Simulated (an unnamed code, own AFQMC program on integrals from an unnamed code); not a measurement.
# YH₂O₂ (doublet): quantum Monte Carlo beside coupled cluster as a fragment species, def2-TZVP, part 2 of 2

unnamed code, Gaussian basis, and an in-house AFQMC program on its integrals; all values are calculated; def2-TZVP, frozen cores. The steps go on from the part before.

## (10) CCSD(T) on UHF

Input file in.yaml:

```yaml
crystal:
  periodic: [false, false, false]
  atoms:
    - {symbol: Y, position_ang: [0.205002, -0.460574, -0.588217]}
    - {symbol: O, position_ang: [1.926342, -0.202942, 0.382010]}
    - {symbol: O, position_ang: [-1.188092, -1.752706, 0.012088]}
    - {symbol: H, position_ang: [2.659751, -0.248708, 0.994599]}
    - {symbol: H, position_ang: [-1.696633, -2.416570, 0.476749]}
basis:
  gaussian: {orbitals: "def2-QZVPP.json"}
magnetization: {spin_polarized: true, initial_magnetization: 1}
correlation: {method: ccsd_t, electrons: outside_noble_gas}
```

Command:

```console
> dft run in.yaml --threads 1 --pin off --events-out ev --progress --plain --max-ram 16896MiB --backend cuda --devices 0, --max-vram 18GiB
```

The program printed:

```text
Functional definition: HF
  name "HF"
  cite "Fock, Z. Phys. 61, 126 (1930) doi:10.1007/BF01340294"
  parent pbe
  exchange = exact_x
  correlation = 0
1580 factors; integrals over basis functions are off by at most 5.0e-4 eV
mean field evaluation 1: about -5134.4647 eV, gradient 4.6e1 eV
mean field evaluation 2: about -5134.4679 eV, gradient 4.6e1 eV
mean field evaluation 4: about -5142.2004 eV, gradient 2.1e0 eV
mean field evaluation 8: about -5142.3199 eV, gradient 2.1e-1 eV
mean field evaluation 16: about -5137.5442 eV, gradient 3.8e1 eV
mean field evaluation 32: about -5140.4873 eV, gradient 3.2e0 eV
mean field evaluation 64: about -5140.0674 eV, gradient 4.6e0 eV
mean field evaluation 96: about -5140.8235 eV, gradient 2.3e-4 eV
mean field evaluation 128: about -5138.7733 eV, gradient 2.7e0 eV
mean field evaluation 160: about -5140.8235 eV, gradient 2.5e-2 eV
mean field -5142.32402454 eV, -188.9769223096 hartree, gradient 1.7e-6 eV, S^2 0.750893; 7 other end points of the search recorded, 0 dependent functions left out
determinant -5142.32402454 eV, -188.9769223096 hartree, with singles and doubles -5158.46309621 eV, -189.5700222537 hartree
determinant -5140.90409376 eV, -188.9247408157 hartree, with singles and doubles -5157.05795513 eV, -189.5183842717 hartree
determinant -5140.82348703 eV, -188.9217785730 hartree, with singles and doubles -5157.00934943 eV, -189.5165980451 hartree
determinant -5139.67406284 eV, -188.8795380131 hartree, with singles and doubles -5155.90684849 eV, -189.4760818828 hartree
6 core orbitals not correlated: weight in the atoms' cores, before any rotation towards them, 0.677 or more for the frozen orbitals, at most 0.306 for the correlated occupied ones
reference -5142.32402454 eV, -188.9769223096 hartree; 9, 8 occupied and 240, 241 virtual orbitals, 1580 factors
second order -16.11058293 eV of doubles, -0.00000000 eV of singles
cycle   1  -15.89581961 eV  change    -1.4e0 eV  update   3.5e-2
cycle   2  -15.96005869 eV  change   -6.4e-2 eV  update   1.3e-2
cycle   3  -15.96053655 eV  change   -4.8e-4 eV  update   8.0e-3
cycle   4  -15.95860644 eV  change    1.9e-3 eV  update   3.7e-3
cycle   5  -15.96109577 eV  change   -2.5e-3 eV  update   1.9e-3
cycle   6  -15.96142658 eV  change   -3.3e-4 eV  update   1.1e-3
cycle   7  -15.96112442 eV  change    3.0e-4 eV  update   6.0e-4
cycle   8  -15.96135107 eV  change   -2.3e-4 eV  update   2.5e-4
cycle   9  -15.96132715 eV  change    2.4e-5 eV  update   9.5e-5
cycle  10  -15.96126407 eV  change    6.3e-5 eV  update   3.6e-5
cycle  11  -15.96128445 eV  change   -2.0e-5 eV  update   1.2e-5
cycle  12  -15.96129023 eV  change   -5.8e-6 eV  update   4.3e-6
perturbative correction -0.64331633 eV, -0.0236414392 hartree
Total energy: -5158.92863110 eV, -189.5871303456 hartree
```

It took 24 s on 1 × NVIDIA H100 80GB HBM3 with 1 thread of AMD EPYC 7R13 (Zen 3), shared host; peak host memory 3.4 GiB.

From the report: ⟨S²⟩ of the determinant 0.751 (pure doublet: 0.75); correlation -16.6046 eV; T1 0.019; largest double amplitude 0.01.

## (11) Phaseless AFQMC, CISD trial on UHF

It reads the integrals that the CCSD(T) run on this determinant wrote.

Command:

```console
> afqmc ham --method phaseless --trial cisd --walkers 1200 --populations 20 --least-time 60 --time-step 0.005 --steps-per-block 50 --equilibration-blocks 40 --max-blocks 4000 --target-error 0.00024 --factor-cut 1e-05 --start spin_pure --seed 7784 --release-times 0.24,0.6,1.2,1.8,2.6 --release-step 0.04 --release-every 4 --taylor-order 6
```

The program printed:

```text
orbitals 108  electrons 9 8  factors 834 of 867
reference energy -188.96067233 Eh
CCSD correlation -0.54007718 Eh in 14 cycles, weight of the determinant in the CISD state 0.8635
energy of the start -189.500731 Eh
 block  time / (1/Eh)  mean weight  energy / Eh
     1     0.250  0.9993  -189.495567
     2     0.500  0.9991  -189.504205
     3     0.750  0.9999  -189.509858
     4     1.000  0.9998  -189.514340
     5     1.250  0.9995  -189.516274
     6     1.500  0.9990  -189.518160
     7     1.750  0.9995  -189.519684
     8     2.000  1.0001  -189.519078
     9     2.250  0.9997  -189.519117
    10     2.500  1.0000  -189.518979
    11     2.750  1.0003  -189.515408
    16     4.000  0.9998  -189.520865
    21     5.250  0.9997  -189.520348
    26     6.500  1.0006  -189.516861
    31     7.750  0.9991  -189.520524
    36     9.000  0.9983  -189.524521
    41    10.250  1.0008  -189.525649
    46    11.500  0.9994  -189.517623
    51    12.750  1.0002  -189.518052
    56    14.000  1.0009  -189.527048
    61    15.250  1.0007  -189.519510
    66    16.500  0.9999  -189.520553
    71    17.750  0.9996  -189.518875
    76    19.000  1.0005  -189.521242
    81    20.250  0.9990  -189.522451
    86    21.500  1.0006  -189.521310
    91    22.750  0.9995  -189.522132
    96    24.000  1.0003  -189.514774
   101    25.250  0.9993  -189.524580
   106    26.500  1.0012  -189.530078
   111    27.750  0.9997  -189.522659
   116    29.000  0.9998  -189.524699
   121    30.250  0.9996  -189.516855
   126    31.500  1.0004  -189.519443
   131    32.750  1.0006  -189.520289
   136    34.000  0.9992  -189.521479
   141    35.250  1.0000  -189.521328
   146    36.500  1.0005  -189.525763
   151    37.750  0.9985  -189.516728
   156    39.000  0.9999  -189.519148
   161    40.250  1.0002  -189.518075
   166    41.500  0.9999  -189.519562
   171    42.750  1.0012  -189.525353
   176    44.000  0.9995  -189.524484
   181    45.250  0.9992  -189.522804
   186    46.500  0.9999  -189.519115
   191    47.750  1.0000  -189.522042
   196    49.000  1.0005  -189.516286
   201    50.250  0.9997  -189.520639
   206    51.500  1.0002  -189.519485
error from the spread of 20 populations
released: time / (1/Eh)  energy / Eh  error  mean overlap
  0.24  -189.521181  0.000350  0.9988
  0.60  -189.521084  0.000271  0.9866
  1.20  -189.521468  0.000370  0.9705
  1.80  -189.522093  0.000604  0.9508
  2.60  -189.520783  0.001058  0.9223
energy -189.521217 +/- 0.000341 Eh
```

Energy -5157.1350 ± 0.0093 eV. Caveats: constraint bias not in the error.

## (12) AFQMC on the ladder

On the UHF determinant, counted from CCSD(T) (a yardstick, not exact):

| level | energy (eV) | from CCSD(T) (meV) | statistical error (meV) |
| --- | --- | --- | --- |
| HF | -5141.8818 | +15221.4 |  |
| MP2 | -5156.5599 | +543.3 |  |
| CCSD | -5156.5781 | +525.1 |  |
| CCSD(T) | -5157.1032 | 0.0 |  |
| Phaseless AFQMC, CISD trial, step 0.005, 1200 walkers | -5157.1350 | -31.8 | 9.3 |

The functionals' totals stand on their own zeros and serve differences with other points: PBE -5169.856 eV; r2SCAN -5172.461 eV; PBE0 -5169.293 eV; B3LYP -5174.531 eV; wB97M-V -5170.655 eV; B2PLYP -5167.633 eV.

## (13) Results

This closing draws on all 2 parts.

```
                                       quantity            value
Phaseless AFQMC, CISD trial on UHF from CCSD(T)  -31.8 ± 9.3 meV
```

**Reading.** On UHF the phaseless walk with the CISD trial lies -31.8 meV from CCSD(T), 3 times its error bar. Error bars are statistical and leave out the constraint, the time step and what remains of the start. Y carries a core potential, and spin-orbit coupling is left out.
